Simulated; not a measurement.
# MoS2 (001): what the settings of a slab run do

How much do vacuum, thickness, mesh, cutoff and the like matter for a slab of MoS2 (001)? Settings are changed run by run, sound or not.

Computed with an electronic-structure code (DFT PBEsol, scalar-relativistic, plane waves, PAW, unless a step's input says otherwise).

3 further runs of the same task are left out: 3 set aside as unsound or not needed.

### Step 1. The system as given

It takes space group P-3m1 (No. 164, trigonal). Conventional cell: a = 3.141 Å, b = 3.141 Å, c = 36.986 Å, α = 90.00°, β = 90.00°, γ = 120.00°. S (site symmetry 3m) is surrounded by 3 Mo at 2.39 Å. Around Mo (site symmetry 3m) lie 6 S at 2.39 Å.

Coordinates:

```
CELL_PARAMETERS angstrom
3.14143 0.00000 0.00000
-1.57072 2.72056 0.00000
0.00000 0.00000 36.98642
ATOMIC_POSITIONS crystal
S 0.33333 0.66667 0.20278
Mo 0.66667 0.33333 0.24493
S 0.33333 0.66667 0.28708
S 0.66667 0.33333 0.37282
Mo 0.33333 0.66667 0.41498
S 0.66667 0.33333 0.45713
S 0.33333 0.66667 0.54287
Mo 0.66667 0.33333 0.58502
S 0.33333 0.66667 0.62718
S 0.66667 0.33333 0.71292
Mo 0.33333 0.66667 0.75507
S 0.66667 0.33333 0.79722
```

It is a (001) slab, 22.0 Å thick as cut, with 15 Å of vacuum; its outer planes are S (top) and S (bottom), with the atoms at the bulk's places. The base run, made before with the input below, converged in 10 cycles: energy -26680.6534 eV, largest force 0.022 eV/Å, gap on the mesh 1.19 eV, ionisation potential 5.44 eV, electron affinity 4.25 eV.

input.yaml

```yaml
crystal:
  lattice:
    - [3.1414322171, 0.0, 0.0]
    - [-1.5707161085, 2.7205601043, 0.0]
    - [0.0, 0.0, 36.9864219214]
  atoms:
    - { symbol: S, position: [0.3333333333, 0.6666666667, 0.2027771169] }
    - { symbol: Mo, position: [0.6666666667, 0.3333333333, 0.2449303252] }
    - { symbol: S, position: [0.3333333333, 0.6666666667, 0.2870835335] }
    - { symbol: S, position: [0.6666666667, 0.3333333333, 0.3728235667] }
    - { symbol: Mo, position: [0.3333333333, 0.6666666667, 0.4149767751] }
    - { symbol: S, position: [0.6666666667, 0.3333333333, 0.4571299834] }
    - { symbol: S, position: [0.3333333333, 0.6666666667, 0.5428700166] }
    - { symbol: Mo, position: [0.6666666667, 0.3333333333, 0.5850232249] }
    - { symbol: S, position: [0.3333333333, 0.6666666667, 0.6271764333] }
    - { symbol: S, position: [0.6666666667, 0.3333333333, 0.7129164665] }
    - { symbol: Mo, position: [0.3333333333, 0.6666666667, 0.7550696748] }
    - { symbol: S, position: [0.6666666667, 0.3333333333, 0.7972228831] }
basis:
  ecutwfc: 420
kpoints:
  mp_grid: { grid: [9, 9, 1] }
hamiltonian:
  xc: pbesol
scf:
  occupations: { method: gaussian, width: 0.05 }
output:
  forces: true
  stress: true
  eigenvalues: true
  write_density: true
  write_potential: true
  elf: true
  volumetric_format: npy
efield:
  axis: 3
  dipole_correction: true
  ramp_width: 0.04
```

### Step 2. Try: field of 4.0 V/Å along c

The cell repeats along c, and a dipole correction in the vacuum removes the field between the copies.

Changes to input.yaml since step 1:

```diff
@@ -26,2 +26,3 @@
   occupations: { method: gaussian, width: 0.05 }
+  max_iter: 63
 output:
@@ -30,6 +31,2 @@
   eigenvalues: true
-  write_density: true
-  write_potential: true
-  elf: true
-  volumetric_format: npy
 efield:
@@ -38 +35,2 @@
   ramp_width: 0.04
+  amplitude: 4.0
```

The run is started by

```
> dft run input.yaml --threads 1 --pin off --max-ram 2560MiB --backend cpu --events-out ev --progress --plain --runs-dir out
```

The log of the run, cut to the lines that bear on the results:

```text
Warning: RAYON_NUM_THREADS=1 ignored (pool sized by the plan → 1); use --threads N
[...]
Pseudopotentials: kind: paw
Pseudopotential: S, paw, valence charge 6, recommended cutoff 420 eV (normal), S.paw
Pseudopotential: Mo, paw, valence charge 14, recommended cutoff 420 eV (normal), Mo.paw
Functional definition: PBEsol
[...]
Crystal: 12 atoms, lattice volume = 316.103 Å³
Basis set: ecut = 420 eV, 6135 PW (Γ), exchange–correlation on 48×48×500 points (8 copies of the dense FFT grid, shifted against one another)
Bands: 64, of which v1, the nominal top of the filled ones, is band 52 counted from 1 (51 counted from 0)
Symmetry: 6 space group operations
k-points: 12 of 81 (time reversal used)
[...]
WARN: efield: at this solve's end the planar-averaged density reaches 3.44e-3 e/Å³ inside the ramp window [0.9530, 0.1231] (bound 1e-5 e/Å³); the window's nearer edge stands 2.95 Å from this solve's nearest atom along the axis. Its free energy, forces, stress, dipole, levels and responses [...]
Vacuum region:   at the solve's end the planar-averaged density reaches 3.44e-3 e/Å³ inside the ramp window [0.9530, 0.1231] (bound 1e-5 e/Å³)
[...]
--- Forces (eV/Å), atoms counted from 1 ---
  atom   1  S     -0.00000000     0.00000000    -0.30586485
  atom   2  Mo    -0.00000000     0.00000000    -0.04384636
  atom   3  S     -0.00000000     0.00000000     0.12911036
  atom   4  S      0.00000000    -0.00000000     0.00945488
  atom   5  Mo     0.00000000    -0.00000000    -0.04063296
  atom   6  S      0.00000000    -0.00000000     0.02741447
  atom   7  S     -0.00000000     0.00000000     0.01508818
  atom   8  Mo    -0.00000000     0.00000000    -0.01513784
[...]
--- Stress (GPa, compression-positive) ---
        4.536640      -0.000000      -0.000000
       -0.000000       4.536640       0.000000
       -0.000000       0.000000       4.217843
  P = ⅓ Tr σ = 4.4304 GPa (44.304 kbar)
--- Band table (eV; the first three rows and the last of 12) ---
[...]
```

Run time: 29 s. Hardware: 1 thread of AMD EPYC 9R45 (Zen 5), shared host; peak memory 0.62 GiB.

### Step 3. Try: no preconditioner, β = 0.7

Changes to input.yaml since step 2:

```diff
@@ -26,3 +26,4 @@
   occupations: { method: gaussian, width: 0.05 }
-  max_iter: 63
+  mixing: { preconditioner: none, beta: 0.7 }
+  max_iter: 85
 output:
@@ -35,2 +36 @@
   ramp_width: 0.04
-  amplitude: 4.0
```

The run is started by

```
> dft run input.yaml --threads 1 --pin off --max-ram 2560MiB --backend cpu --events-out ev --progress --plain --runs-dir out
```

The log of the run:

```text
Warning: RAYON_NUM_THREADS=1 ignored (pool sized by the plan → 1); use --threads N
Engine: dft, x86_64-unknown-linux-gnu
[... 4 set-up lines as earlier in the session ...]
  exchange = pbesol_x
  correlation = pbesol_c
Crystal: 12 atoms, lattice volume = 316.103 Å³
Basis set: ecut = 420 eV, 6135 PW (Γ), exchange–correlation on 48×48×500 points (8 copies of the dense FFT grid, shifted against one another)
Bands: 64, of which v1, the nominal top of the filled ones, is band 52 counted from 1 (51 counted from 0)
[... 1 set-up line as earlier in the session ...]
k-points: 12 of 81 (time reversal used)
Non-local potential: S, projectors of the file, l = 0: 2, l = 1: 2, l = 2: 2
Non-local potential: Mo, projectors of the file, l = 0: 3, l = 1: 2, l = 2: 2, l = 3: 1
PAW form: soft (Blöchl's): semilocal exchange-correlation on the pseudo side does not see the compensation charge
PAW frozen core: S, regenerated for the run's functional, and the local potential with it (the file was generated under x = pbe(κ = 0.804, μ = 0.2195149727645171), c = pbe(β = 0.06672455060314922))
PAW frozen core: Mo, regenerated for the run's functional, and the local potential with it (the file was generated under x = pbe(κ = 0.804, μ = 0.2195149727645171), c = pbe(β = 0.06672455060314922))
PAW one-centre angular grid: S, 110 points (default); XC on 64 Gauss nodes
PAW one-centre angular grid: Mo, 590 points (default); XC on 64 Gauss nodes
Initial density: superposition of atomic densities (neutral atoms: chi_scale 0, normalization atom), corrected by the library's trained network
Initial wavefunctions: pseudopotential atomic-orbital guess
Functional: x = pbesol(κ = 0.804, μ = 0.12345679012345678), c = pbesol(β = 0.046)
SCF iter   1: F=—  HF=-26680.652179 eV  |F-HF|=—  |Δ(HF+E_count)|=         —  Δρ=5.86e-3  dr2=1.66e-1  ethr=1.77e-3  p=0.000 e·Å  D=2.37e-13 V/Å  ΔV_dip=-0.00 eV  dr2_dipole=9.84e-8  V_vac-E_F(+/−)=4.83/4.83 eV  ⟨swp⟩=7.8  Hψ=3626  notcnv=0
efield: sawtooth ramp at fractional position 0.9800 (placed from the atoms, in the widest stretch of the axis that holds none; the zero of the levels goes with the place), width 0.0400; the density the first Hamiltonian is built on has a dipole p = 0.000 e·Å; the dipole correction subtracts the counter field D = 2.37e-13 V/Å, which shifts the + side's vacuum level by -0.00 eV against the − side's; the planar-averaged density in the ramp window peaks in size at 7.2e-5 e/Å³
SCF iter   2: F=—  HF=-26681.047293 eV  |F-HF|=—  |Δ(HF+E_count)|=   3.95e-1  Δρ=1.20e-2  dr2=4.03e0  ethr=1.60e-4  p=0.000 e·Å  D=2.35e-4 V/Å  ΔV_dip=-0.01 eV  dr2_dipole=5.82e-6  V_vac-E_F(+/−)=5.98/5.99 eV  ⟨swp⟩=3.4  Hψ=1697  notcnv=0  defer=70  κ⁻¹=1.0e0(r=1)
SCF iter   3: F=—  HF=-26680.674343 eV  |F-HF|=—  |Δ(HF+E_count)|=   3.73e-1  Δρ=3.45e-3  dr2=2.14e-1  ethr=1.60e-4  p=-0.000 e·Å  D=-4.05e-5 V/Å  ΔV_dip=0.00 eV  dr2_dipole=3.06e-7  V_vac-E_F(+/−)=4.51/4.51 eV  ⟨swp⟩=3.5  Hψ=1838  notcnv=0  defer=52  κ⁻¹=1.4e-2(r=2)
SCF iter   4: F=—  HF=-26680.656843 eV  |F-HF|=—  |Δ(HF+E_count)|=   1.75e-2  Δρ=1.92e-3  dr2=3.52e-2  ethr=1.60e-4  p=0.000 e·Å  D=2.75e-5 V/Å  ΔV_dip=-0.00 eV  dr2_dipole=8.47e-8  V_vac-E_F(+/−)=4.99/4.99 eV  ⟨swp⟩=2.9  Hψ=1337  notcnv=0  defer=48  κ⁻¹=1.1e-3(r=3)
SCF iter   5: F=—  HF=-26680.656277 eV  |F-HF|=—  |Δ(HF+E_count)|=   5.66e-4  Δρ=9.07e-4  dr2=2.95e-2  ethr=3.39e-5  p=-0.000 e·Å  D=-6.14e-5 V/Å  ΔV_dip=0.00 eV  dr2_dipole=2.88e-7  V_vac-E_F(+/−)=4.83/4.83 eV  ⟨swp⟩=2.5  Hψ=1264  notcnv=0  defer=46  κ⁻¹=8.9e-4(r=4)
SCF iter   6: F=—  HF=-26680.653922 eV  |F-HF|=—  |Δ(HF+E_count)|=   2.36e-3  Δρ=3.59e-4  dr2=1.64e-3  ethr=2.84e-5  p=-0.000 e·Å  D=-2.37e-6 V/Å  ΔV_dip=0.00 eV  dr2_dipole=9.32e-9  V_vac-E_F(+/−)=4.86/4.86 eV  ⟨swp⟩=2.2  Hψ=1081  notcnv=0  defer=46  κ⁻¹=5.7e-5(r=5)
SCF iter   7: F=—  HF=-26680.653834 eV  |F-HF|=—  |Δ(HF+E_count)|=   8.75e-5  Δρ=6.61e-5  dr2=2.66e-5  ethr=1.58e-6  p=-0.000 e·Å  D=-5.14e-7 V/Å  ΔV_dip=0.00 eV  dr2_dipole=4.07e-9  V_vac-E_F(+/−)=4.84/4.84 eV  ⟨swp⟩=2.6  Hψ=1168  notcnv=0  defer=46  κ⁻¹=1.1e-5(r=6)
SCF iter   8: F=—  HF=-26680.653434 eV  |F-HF|=—  |Δ(HF+E_count)|=   4.01e-4  Δρ=1.78e-5  dr2=4.27e-6  ethr=2.56e-8  p=0.000 e·Å  D=3.16e-5 V/Å  ΔV_dip=-0.00 eV  dr2_dipole=1.48e-7  V_vac-E_F(+/−)=4.85/4.85 eV  ⟨swp⟩=2.1  Hψ=1222  notcnv=0  defer=46  κ⁻¹=7.2e-7(r=7)
SCF iter   9: F=—  HF=-26680.653434 eV  |F-HF|=—  |Δ(HF+E_count)|=   6.38e-7  Δρ=2.18e-5  dr2=1.04e-5  ethr=4.10e-9  p=-0.000 e·Å  D=-1.12e-4 V/Å  ΔV_dip=0.00 eV  dr2_dipole=1.62e-6  V_vac-E_F(+/−)=4.85/4.84 eV  ⟨swp⟩=2.3  Hψ=1208  notcnv=0  defer=46  κ⁻¹=3.2e-7(r=8)
SCF iter  10: F=—  HF=-26680.653433 eV  |F-HF|=—  |Δ(HF+E_count)|=   8.75e-7  Δρ=9.01e-6  dr2=1.93e-6  ethr=4.10e-9  p=0.000 e·Å  D=5.47e-5 V/Å  ΔV_dip=-0.00 eV  dr2_dipole=3.94e-7  V_vac-E_F(+/−)=4.84/4.85 eV  ⟨swp⟩=2.0  Hψ=1049  notcnv=0  defer=46  κ⁻¹=2.7e-7(r=8)
SCF iter  11: F=—  HF=-26680.653433 eV  |F-HF|=—  |Δ(HF+E_count)|=   1.42e-7  Δρ=7.00e-6  dr2=4.85e-7  ethr=1.85e-9  p=-0.000 e·Å  D=-2.31e-5 V/Å  ΔV_dip=0.00 eV  dr2_dipole=7.63e-8  V_vac-E_F(+/−)=4.85/4.85 eV  ⟨swp⟩=2.2  Hψ=1059  notcnv=0  defer=46  κ⁻¹=5.7e-7(r=8)
SCF iter  12: F=-26680.653433 eV  HF=-26680.653433 eV  |F-HF|=1.06e-7  |Δ(HF+E_count)|=   5.46e-8  Δρ=1.88e-6  dr2=8.10e-8  ethr=9.62e-11  p=0.000 e·Å  D=1.64e-5 V/Å  ΔV_dip=-0.00 eV  dr2_dipole=3.24e-8  V_vac-E_F(+/−)=4.85/4.85 eV  ⟨swp⟩=10.2  Hψ=3903  notcnv=0
SCF 1 converged in 12 iterations: F = -26680.653433 eV  dr2 = 8.10e-8
SCF converged after 12 iterations
Stability not checked: this state was not tested for a lower state beside it, because the mixer in use, unlike msr1, does not test its closes by its own steps (another_mixer; see scf.mixing.algorithm and scf.lower_state_search)
Free energy (F): -26680.653433 eV
Harris-Foulkes:  -26680.653433 eV  (|F-HF|=1.06e-7)
Internal energy: -26680.653433 eV  (E = F + TS)
E sigma→0 (E₀):  -26680.653433 eV
Fermi energy:    6.058393 eV
Dipole field:    D = -0.000176 V/Å  (p = -0.000308 e·Å, saw-weighted, corrected)
Work function:   Φ+ = 4.8490 eV   Φ− = 4.8424 eV
Levels:          The Fermi level and band energies are counted from a zero that moves with the ramp; work functions are not
--- Per-component energies (eV) ---
  E_band       = -1173.864081
  E_kinetic    = 2626.542591
  E_local      = -86241.233824  (includes V_loc(G=0)·N_el)
  E_nonlocal   = 805.687082
  E_hartree    = 41936.460097
  E_xc         = -1503.129812
  E_vxc        = -1618.820919  (∫ρ·V_xc dr)
  E_paw        = -17247.661765  (= ΣΔE_a)
  E_vpaw       = -618.955784  (= ΣTr[D̂ρ^β])
  E_aug_tail   = 0.000122  (compensation charges beyond the density's cutoff)
  E_efield     = 0.000000  (sawtooth field / dipole correction)
  E_vefield    = 0.000000  (∫n·V_field dr)
  E_ewald      = 32941.349284
  E_core_change = 1.332792  (= ΣΔE_core)
  E_smearing   = -0.000000  (= −TS)
  E_closure    = -0.000000  (closes the sum)
  Σ components = -26680.653433   (vs F -26680.653433, Δ=0.00e0)
--- Forces (eV/Å), atoms counted from 1 ---
  atom   1  S     -0.00000000     0.00000000     0.02127826
  atom   2  Mo     0.00000000     0.00000000    -0.02224618
  atom   3  S     -0.00000000     0.00000000     0.00129108
  atom   4  S      0.00000000    -0.00000000     0.00035405
  atom   5  Mo     0.00000000    -0.00000000    -0.00017289
  atom   6  S      0.00000000    -0.00000000    -0.00069888
  atom   7  S     -0.00000000     0.00000000     0.00069884
  atom   8  Mo     0.00000000     0.00000000     0.00018560
  atom   9  S     -0.00000000     0.00000000    -0.00037015
  atom  10  S      0.00000000    -0.00000000    -0.00133420
  atom  11  Mo     0.00000000    -0.00000000     0.02242156
  atom  12  S      0.00000000    -0.00000000    -0.02132187
  max |Σ_I F_I| component: 8.52e-5 eV/Å
--- Stress (GPa, compression-positive) ---
       -0.027463      -0.000000      -0.000000
       -0.000000      -0.027463       0.000000
       -0.000000       0.000000      -0.034079
  P = ⅓ Tr σ = -0.0297 GPa (-0.297 kbar)
--- Band table (eV; the first three rows and the last of 12) ---
  k-point 0: bands = ["-55.7692", "-55.7691", "-55.7681", "-55.7678", "-29.9759", "-29.9758", "-29.9747", "-29.9744", "-29.7112", "-29.7112", "-29.7111", "-29.7111", "-29.7097", "-29.7097", "-29.7093", "-29.7093", "-9.3904", "-9.3381", "-9.2730", "-9.2220", "-8.0842", "-7.9875", "-7.8806", "-7.8024", "-1.2257", "-1.0200", "-0.7508", "-0.5206", "2.3093", "2.3114", "2.3114", "2.3150", "2.3150", "2.3193", "2.3193", "2.3200", "2.3200", "2.7389", "3.3000", "3.4593", "3.4593", "3.4693", "3.4693", "3.4797", "3.4797", "3.4855", "3.4855", "3.8774", "4.5492", "4.9566", "5.2775", "5.4679", "7.8090", "7.8090", "7.8149", "7.8149", "7.8238", "7.8238", "7.8278", "7.8278", "8.0410", "8.0410", "8.0780", "8.0780"]
  k-point 1: bands = ["-55.7639", "-55.7639", "-55.7628", "-55.7625", "-29.9656", "-29.9655", "-29.9644", "-29.9641", "-29.7632", "-29.7631", "-29.7617", "-29.7613", "-29.7229", "-29.7229", "-29.7214", "-29.7211", "-9.1968", "-9.1451", "-9.0807", "-9.0300", "-7.9971", "-7.9050", "-7.8040", "-7.7306", "-1.0117", "-0.8107", "-0.5441", "-0.3127", "1.8931", "1.9012", "1.9099", "1.9196", "1.9368", "2.2283", "2.5096", "2.5152", "2.5211", "2.5232", "2.5291", "2.7053", "3.1649", "3.1765", "3.1886", "3.1958", "3.6208", "3.7090", "3.9064", "4.2328", "4.5435", "4.8691", "5.0746", "5.1836", "7.5674", "7.5871", "7.5951", "7.6176", "7.6182", "7.7016", "7.7429", "7.7860", "7.8145", "7.8531", "7.9018", "7.9418"]
  k-point 2: bands = ["-55.7505", "-55.7505", "-55.7495", "-55.7491", "-29.9394", "-29.9393", "-29.9383", "-29.9379", "-29.8930", "-29.8930", "-29.8915", "-29.8911", "-29.7525", "-29.7525", "-29.7510", "-29.7507", "-8.6670", "-8.6187", "-8.5575", "-8.5090", "-7.7593", "-7.6807", "-7.5969", "-7.5375", "-0.5630", "-0.3943", "-0.1679", "0.0292", "1.1139", "1.1184", "1.1343", "1.2373", "1.2754", "1.4624", "1.6163", "1.6990", "2.5696", "2.5832", "2.5983", "2.6081", "3.0249", "3.0371", "3.0491", "3.0558", "3.4510", "3.5802", "3.7843", "4.0086", "4.2538", "4.3399", "4.3799", "4.3894", "6.9165", "7.0677", "7.2742", "7.4119", "7.4557", "7.4885", "7.5087", "7.5498", "7.6873", "7.8550", "7.9919", "8.0840"]
  k-point 11: bands = ["-55.7182", "-55.7182", "-55.7172", "-55.7168", "-30.0367", "-30.0366", "-30.0351", "-30.0347", "-29.9867", "-29.9867", "-29.9852", "-29.9848", "-29.8761", "-29.8760", "-29.8750", "-29.8747", "-6.9863", "-6.9862", "-6.9789", "-6.9787", "-6.9641", "-6.9641", "-6.9525", "-6.9521", "-0.7145", "-0.6813", "-0.6418", "-0.6122", "0.1636", "0.1637", "0.1901", "0.1904", "0.6419", "0.6992", "0.7629", "0.8089", "1.2675", "1.2676", "1.3581", "1.3583", "1.9061", "1.9062", "2.0348", "2.0349", "2.7534", "2.7536", "2.8184", "2.8185", "4.8662", "4.9025", "4.9474", "4.9827", "6.7361", "6.7362", "6.7389", "6.7393", "7.5816", "7.8028", "8.0849", "8.3225", "8.5833", "8.5833", "8.6181", "8.6184"]
```

Run time: 13 s. Hardware: 1 thread of AMD EPYC 9R45 (Zen 5), shared host; peak memory 0.62 GiB.

From the log: gap on the mesh 1.19 eV; ionisation potential 5.44 eV; electron affinity 4.25 eV.

### Step 4. Try: n_extra_bands = 0

Changes to input.yaml since step 3:

```diff
@@ -26,4 +26,3 @@
   occupations: { method: gaussian, width: 0.05 }
-  mixing: { preconditioner: none, beta: 0.7 }
-  max_iter: 85
+  n_extra_bands: 0
 output:
```

The run is started by

```
> dft run input.yaml --threads 1 --pin off --max-ram 2560MiB --backend cpu --events-out ev --progress --plain --runs-dir out
```

The log of the run:

```text
Error: inconsistent input (scf.n_extra_bands, scf.occupations.method): n_bands = 52 leaves no empty band above the 52 bands per channel that the deck's 104 electrons occupy, and the occupations search for the Fermi level (a smearing at a finite width, or tetrahedra): a level found among occupied bands alone can fill a metal as an insulator; raise scf.n_extra_bands until at least 53 bands are solved (omitted, it auto-derives to 64) (see scf.n_extra_bands in the input reference)
```

Wall time 0.1 s (1 thread of AMD EPYC 9R45 (Zen 5), shared host); peak memory 0.1 GiB.

The input was turned down before any cycle.

[end of part 1 of 2]
